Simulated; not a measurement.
# NaAu: a trial structure relaxed, part 2 of 2

The task: take a trial cell of NaAu to zero force and stress.

DFT PBE, scalar-relativistic, plane waves, PAW. The steps go on from the part before.

### Step 4. Variant: ecutwfc 700 eV, dispersion d3bjatm

File input.yaml:

```yaml
crystal:
  lattice:
    - [1.5312503203, 0.8840677866, 4.969202969]
    - [-1.5312503203, 0.8840677866, 4.969202969]
    - [0.0, -1.7681355674, 4.96920297]
  atoms:
    - { symbol: Na, position: [0.0, 0.0, 0.0] }
    - { symbol: Au, position: [0.5, 0.5, 0.5] }
basis:
  ecutwfc: "700 eV"
kpoints:
  mp_grid: { grid: [21, 21, 21] }
hamiltonian:
  xc: pbe
  dispersion: d3bjatm
scf:
  occupations: { method: gaussian, width: 0.1 }
output:
  forces: true
  eigenvalues: true
  stress: true
```

Launch:

```bash
dft run input.yaml --threads 1 --pin off --max-ram 2048MiB --backend cpu --events-out ev --progress --plain --runs-dir out
```

Log, cut to the lines that bear on the results:

```text
Warning: RAYON_NUM_THREADS=1 ignored (pool sized by the plan → 1); use --threads N
[...]
Pseudopotentials: kind: paw
Pseudopotential: Na, paw, valence charge 9, recommended cutoff 420 eV (normal), Na.paw
Pseudopotential: Au, paw, valence charge 19, recommended cutoff 420 eV (normal), Au.paw
Functional definition: PBE
[...]
Crystal: 2 atoms, lattice volume = 40.362 Å³
[...]
  atom   2  Au    -0.00000000     0.00000000    -0.00000000
[...]
--- Stress (GPa, compression-positive) ---
       -2.704877       0.000000       0.000000
        0.000000      -2.704877      -0.000000
        0.000000      -0.000000      -2.715302
  P = ⅓ Tr σ = -2.7084 GPa (-27.084 kbar)
--- Band table (eV; the first three rows and the last of 891) ---
  k-point 0: bands = ["-94.4484", "-45.9521", "-45.8098", "-45.8098", "-41.7950", "-13.6681", "-13.6681", "-13.6650", "3.6603", "5.9045", "6.8618", "6.8618", "7.7868", "7.7868", "11.1550", "13.4623", "25.2239", "26.7093"]
[...]
```

Wall time 55 s (1 thread of Intel Xeon Platinum 8375C at 2.90GHz (Ice Lake), shared host); peak memory 1.2 GiB.

```csv
run,ending,energy change,pressure (GPa),gap (eV),force (eV/Å),cycles,time
step 3,converged,0,0.0,0.00,0.00,-,11 min
variant,converged,-361.3 meV/atom (offset of the dispersion model),-2.7,0.00,0.00,7,55 s
```

Changing the cutoff and dispersion term moves the energy by -361.3 meV/atom, and the pressure goes from 0.0 to -2.7 GPa.

### Step 5. Relaxation repeated from the relaxed cell

File input.yaml:

```yaml
crystal:
  lattice:
    - [1.5312503203, 0.8840677866, 4.969202969]
    - [-1.5312503203, 0.8840677866, 4.969202969]
    - [0.0, -1.7681355674, 4.96920297]
  atoms:
    - { symbol: Na, position: [0.0, 0.0, 0.0] }
    - { symbol: Au, position: [0.5, 0.5, 0.5] }
basis:
  ecutwfc: 420
kpoints:
  mp_grid: { grid: [21, 21, 21] }
hamiltonian:
  xc: pbe
scf:
  occupations: { method: gaussian, width: 0.1 }
output:
  forces: true
  stress: true
  eigenvalues: true
relax:
  adjacent_minimum: "off"
  f_tol: 0.01
  max_steps: 80
  cell: { stress_tol: 0.05 }
```

Launch:

```bash
dft run input.yaml --threads 1 --pin off --max-ram 2048MiB --backend cpu --events-out ev --progress --plain --runs-dir out
```

Log:

```text
Warning: RAYON_NUM_THREADS=1 ignored (pool sized by the plan → 1); use --threads N
basis.fft_grid_basis auto: the FFT boxes are laid along the combinations [[1, 0, -1], [0, 1, -1], [0, 0, 1]] of the cell's own vectors, 3.063, 3.063 and 5.274 Å long. The dense box has 24×24×36 points. Along the cell's own vectors, as sized, it would have 36×36×36, 2.25 times as many. Of the 12 symmetry operations that the crystal satisfies within crystal.symmetry.tolerance (time reversal apart; of a slab, those that keep its plane) the dense box along the cell's own vectors carries 12, and the one as laid loses 8 of those. basis.fft_grid_basis: typed keeps the cell's own vectors: state it where this run's energies or levels are differenced outside the engine with another run's, or held beside a run that keeps those vectors.
[... 9 set-up lines as earlier in the session ...]
Crystal: 2 atoms, lattice volume = 40.362 Å³
Basis set: ecut = 420 eV, 791 PW (Γ), FFT grids on a1−a3, a2−a3, a3, exchange–correlation on 48×48×72 points (8 copies of the dense FFT grid, shifted against one another)
Bands: 18, of which v1, the nominal top of the filled ones, is band 14 counted from 1 (13 counted from 0)
[... 1 set-up line as earlier in the session ...]
Space group: R-3m (ITA 166), of the structure as read, at distance tolerance 3.4e-5 Å
k-points: 891 of 9261
[... 8 set-up lines as earlier in the session ...]
SCF iter   1: F=—  HF=-14636.023700 eV  |F-HF|=—  |Δ(HF+E_count)|=         —  Δρ=2.45e-3  dr2=2.46e-3  ethr=1.77e-3  ⟨swp⟩=5.2  Hψ=67768  notcnv=0
preconditioner: auto → Kerker (q_TF=auto, 2.567 Å⁻¹)  [metal: Δε(μ)=0.010 eV  Ē_g=16.495 eV  σ=0.100 eV  W_gap=0.05  n_scr=16 (ndim 8)  ℏωp=24.8 eV  f_vac=0.000  D(μ)=0.66/eV (n_scr^D=2)]
SCF iter   2: F=—  HF=-14636.023851 eV  |F-HF|=—  |Δ(HF+E_count)|=   1.51e-4  Δρ=1.15e-3  dr2=4.97e-4  ethr=8.79e-6  ⟨swp⟩=2.1  Hψ=28290  notcnv=0
SCF iter   3: F=—  HF=-14636.023814 eV  |F-HF|=—  |Δ(HF+E_count)|=   3.68e-5  Δρ=3.86e-4  dr2=1.04e-4  ethr=1.78e-6  ⟨swp⟩=1.4  Hψ=16986  notcnv=0
SCF iter   4: F=—  HF=-14636.023800 eV  |F-HF|=—  |Δ(HF+E_count)|=   1.47e-5  Δρ=1.15e-4  dr2=1.74e-5  ethr=3.72e-7  ⟨swp⟩=1.2  Hψ=16121  notcnv=0
SCF iter   5: F=—  HF=-14636.023770 eV  |F-HF|=—  |Δ(HF+E_count)|=   2.96e-5  Δρ=5.61e-5  dr2=1.47e-6  ethr=6.22e-8  ⟨swp⟩=2.4  Hψ=24663  notcnv=0
SCF iter   6: F=—  HF=-14636.023770 eV  |F-HF|=—  |Δ(HF+E_count)|=   5.20e-7  Δρ=1.83e-5  dr2=1.23e-7  ethr=5.24e-9  ⟨swp⟩=2.0  Hψ=21831  notcnv=0
SCF iter   7: F=-14636.023770 eV  HF=-14636.023770 eV  |F-HF|=4.19e-9  |Δ(HF+E_count)|=   4.42e-8  Δρ=6.25e-6  dr2=1.66e-8  ethr=3.57e-10  ⟨swp⟩=4.9  Hψ=57742  notcnv=0
SCF 1 converged in 7 iterations: F = -14636.023770 eV  dr2 = 1.66e-8
relax step   1: F+E_penalty+E_count = -14636.02376963 eV  Δ(F+E_penalty+E_count) = +0.000e0 eV  max|allowed force component| = 8.415e-30 eV/Å  Δτ_max = 0.0000 Å  P = +0.001 GPa  Ω = 40.362 Å³  (7 SCF iters, dr2 threshold 1.00e-7 eV, accepted)
[... 1 set-up line as earlier in the session ...]
Initial wavefunctions: pseudopotential atomic-orbital guess (no wavefunctions were taken with the density)
iter 1 solved again at ethr=5.77e-9 eV; its pass at ethr=3.10e-3 eV (dr2=1.61e-6 eV) is discarded
SCF iter   1: F=—  HF=-14636.023789 eV  |F-HF|=—  |Δ(HF+E_count)|=         —  Δρ=6.40e-6  dr2=1.70e-8  ethr=5.77e-9  ⟨swp⟩=4.3  Hψ=121662  notcnv=0
preconditioner: auto → Kerker (q_TF=auto, 2.567 Å⁻¹)  [metal: Δε(μ)=0.004 eV  Ē_g=16.480 eV  σ=0.100 eV  W_gap=0.02  n_scr=16 (ndim 8)  ℏωp=24.8 eV  f_vac=0.000  D(μ)=0.67/eV (n_scr^D=2)]
SCF iter   2: F=—  HF=-14636.023770 eV  |F-HF|=—  |Δ(HF+E_count)|=   1.99e-5  Δρ=3.31e-6  dr2=5.21e-9  ethr=6.09e-11  ⟨swp⟩=2.0  Hψ=25136  notcnv=0
SCF iter   3: F=—  HF=-14636.023770 eV  |F-HF|=—  |Δ(HF+E_count)|=  9.39e-10  Δρ=1.54e-6  dr2=1.23e-9  ethr=1.86e-11  ⟨swp⟩=1.2  Hψ=16233  notcnv=0
SCF iter   4: F=—  HF=-14636.023770 eV  |F-HF|=—  |Δ(HF+E_count)|=  3.09e-10  Δρ=3.60e-7  dr2=5.74e-11  ethr=4.40e-12  ⟨swp⟩=2.4  Hψ=22258  notcnv=0
SCF iter   5: F=-14636.023770 eV  HF=-14636.023770 eV  |F-HF|=1.82e-11  |Δ(HF+E_count)|=  3.64e-12  Δρ=1.31e-7  dr2=1.61e-11  ethr=1.00e-12  ⟨swp⟩=5.1  Hψ=67162  notcnv=0
SCF 2 converged in 5 iterations: F = -14636.023770 eV  dr2 = 1.61e-11
relax step   2: F+E_penalty+E_count = -14636.02376964 eV  Δ(F+E_penalty+E_count) = -4.893e-9 eV  max|allowed force component| = 2.104e-29 eV/Å  Δτ_max = 0.0000 Å  P = +0.001 GPa  Ω = 40.362 Å³  stress off target by 1.69e-3 GPa  SCF on the basis re-selected at this cell (its energy is not comparable with the rows above)  (5 SCF iters)
basis re-selected at this cell: Δ(F+E_penalty+E_count) = -4.893e-9 eV, ΔP = -0.000 GPa vs the last step (what re-selecting the basis moved, of the pressure what is left beyond the Pulay correction that the steps carried, after the strain that the cell walked since its last selection, with what the two solves' SCF thresholds leave and, on support functions, any second-order correction that the steps lacked; it is no measure of the basis error at this ecutwfc). This SCF's stress stands 1.69e-3 GPa from its target on what of the cell is left free (relax.cell.stress_tol is 5.00e-2 GPa) and its largest allowed force component is 2.10e-29 eV/Å (relax.f_tol is 1.00e-2 eV/Å): within both
SCF converged after 5 iterations
Free energy (F): -14636.023770 eV
Harris-Foulkes:  -14636.023770 eV  (|F-HF|=1.82e-11)
Internal energy: -14636.020427 eV  (E = F + TS)
E sigma→0 (E₀):  -14636.022098 eV
Entropy (-TS):   -0.003343 eV (-1.671 meV/atom)
Fermi energy:    10.882429 eV
--- Per-component energies (eV) ---
  E_band       = -545.162011
  E_kinetic    = 725.667405
  E_local      = -3611.809458  (includes V_loc(G=0)·N_el)
  E_nonlocal   = 188.903185
  E_hartree    = 1439.369623
  E_xc         = -266.968404
  E_vxc        = -325.183409  (∫ρ·V_xc dr)
  E_paw        = -9969.689949  (= ΣΔE_a)
  E_vpaw       = -401.480368  (= ΣTr[D̂ρ^β])
  E_aug_tail   = 0.001369  (compensation charges beyond the density's cutoff)
  E_ewald      = -3141.494198
  E_smearing   = -0.003343  (= −TS)
  E_closure    = 0.000000  (closes the sum)
  Σ components = -14636.023770   (vs F -14636.023770, Δ=0.00e0)
--- Forces (eV/Å), atoms counted from 1 ---
  atom   1  Na    -0.00000000    -0.00000000     0.00000000
  atom   2  Au    -0.00000000     0.00000000    -0.00000000
  max |Σ_I F_I| component: 6.73e-29 eV/Å
--- Stress (GPa, compression-positive) ---
       -0.000002       0.000000       0.000000
        0.000000      -0.000002       0.000000
        0.000000       0.000000       0.001694
  P = ⅓ Tr σ = 0.0006 GPa (0.006 kbar)
--- Band table (eV; the first three rows and the last of 891) ---
  k-point 0: bands = ["-94.4453", "-45.9508", "-45.8083", "-45.8083", "-41.7937", "-13.6666", "-13.6666", "-13.6633", "3.6602", "5.9042", "6.8616", "6.8616", "7.7866", "7.7866", "11.1553", "13.4621", "25.2239", "26.7097"]
  k-point 1: bands = ["-94.4452", "-45.9506", "-45.8101", "-45.8088", "-41.7933", "-13.6709", "-13.6675", "-13.6626", "3.7243", "5.9272", "6.8409", "6.8955", "7.7227", "7.7792", "11.2382", "13.5153", "24.8819", "25.8901"]
  k-point 2: bands = ["-94.4450", "-45.9500", "-45.8153", "-45.8101", "-41.7921", "-13.6833", "-13.6702", "-13.6607", "3.9137", "5.9934", "6.7855", "6.9957", "7.5526", "7.7576", "11.4623", "13.6776", "23.6584", "25.5003"]
  k-point 890: bands = ["-94.4452", "-45.9507", "-45.8101", "-45.8088", "-41.7931", "-13.6710", "-13.6677", "-13.6673", "4.1351", "6.6213", "6.8433", "6.8981", "7.4910", "7.7914", "8.0831", "18.5107", "21.9106", "24.4740"]
--- Relaxed structure (1 steps of the walk, 1 accepted, 1 SCFs on fresh bases) ---
  F+E_penalty+E_count = -14636.02376964 eV   max|allowed force component| = 2.104e-29 eV/Å   (the final SCF, on the basis selected at the relaxed cell)
  cell:  # Å, volume = 40.3617 Å³
    - [1.5312503203387642, 0.8840677865477597, 4.969202968994688]
    - [-1.5312503203387642, 0.8840677865477597, 4.969202968994688]
    - [0.0, -1.768135567385099, 4.969202970010625]
  atoms:
    - { symbol: Na, position: [0.0, 0.0, 0.0] }
    - { symbol: Au, position: [0.5, 0.5, 0.5000000000000001] }
```

Wall time 69 s (1 thread of Intel Xeon Platinum 8375C at 2.90GHz (Ice Lake), shared host); peak memory 0.83 GiB.

The steps of the relaxation:

| step | energy from step 1 (eV/cell) | largest force component (eV/Å) | pressure (GPa) | volume (Å³) |
| --- | --- | --- | --- | --- |
| 1 | 0.0000 | 0.0000 | 0.00 | 40.36 |
| 2 | 0.0000 | 0.0000 | 0.00 | 40.36 |

Step 1 is the start. Step 2 repeats the geometry before it on a plane-wave basis chosen anew for that cell, so its energy need not be comparable with the rows above.

Lengths and angles in the start's conventional setting:

|  | before | after | change |
| --- | --- | --- | --- |
| a (Å) | 3.063 | 3.063 | 0.0 % |
| b (Å) | 3.063 | 3.063 | 0.0 % |
| c (Å) | 14.908 | 14.908 | 0.0 % |
| volume (Å³/atom) | 20.18 | 20.18 | 0.0 % |
| shortest distance (Å) | 3.050 | 3.050 | 0.0 % |
| space group (0.01 Å) | R-3m | R-3m | same |

Forces and stress were held to the start's 12 operations: a distortion of lower symmetry was not tested.

### Step 6. Summary of results

The summary covers parts 1 to 2. Changes of volume or cell count from the first structure of part 1.

```
                              quantity                                                                        value
symmetry at the end (tolerance 0.05 Å)                                                   space group R-3m (No. 166)
                     conventional cell  a = 3.063 Å, b = 3.063 Å, c = 14.908 Å, α = 90.00°, β = 90.00°, γ = 120.00°
                                volume                                                                20.18 Å³/atom
              energy over the elements                                                                -0.14 eV/atom
                       gap on the mesh                                                                 none (metal)
```

**Reading.** The space group R-3m (No. 166) is kept, and the volume per atom shrinks by 6.3 % from the first guess. A negative formation energy is needed for stability but isn't enough; other structures and compounds were not set against it here. No finished test with a distortion of lower symmetry is shown, so the end may be a saddle point. The runs treat Au without spin-orbit coupling.
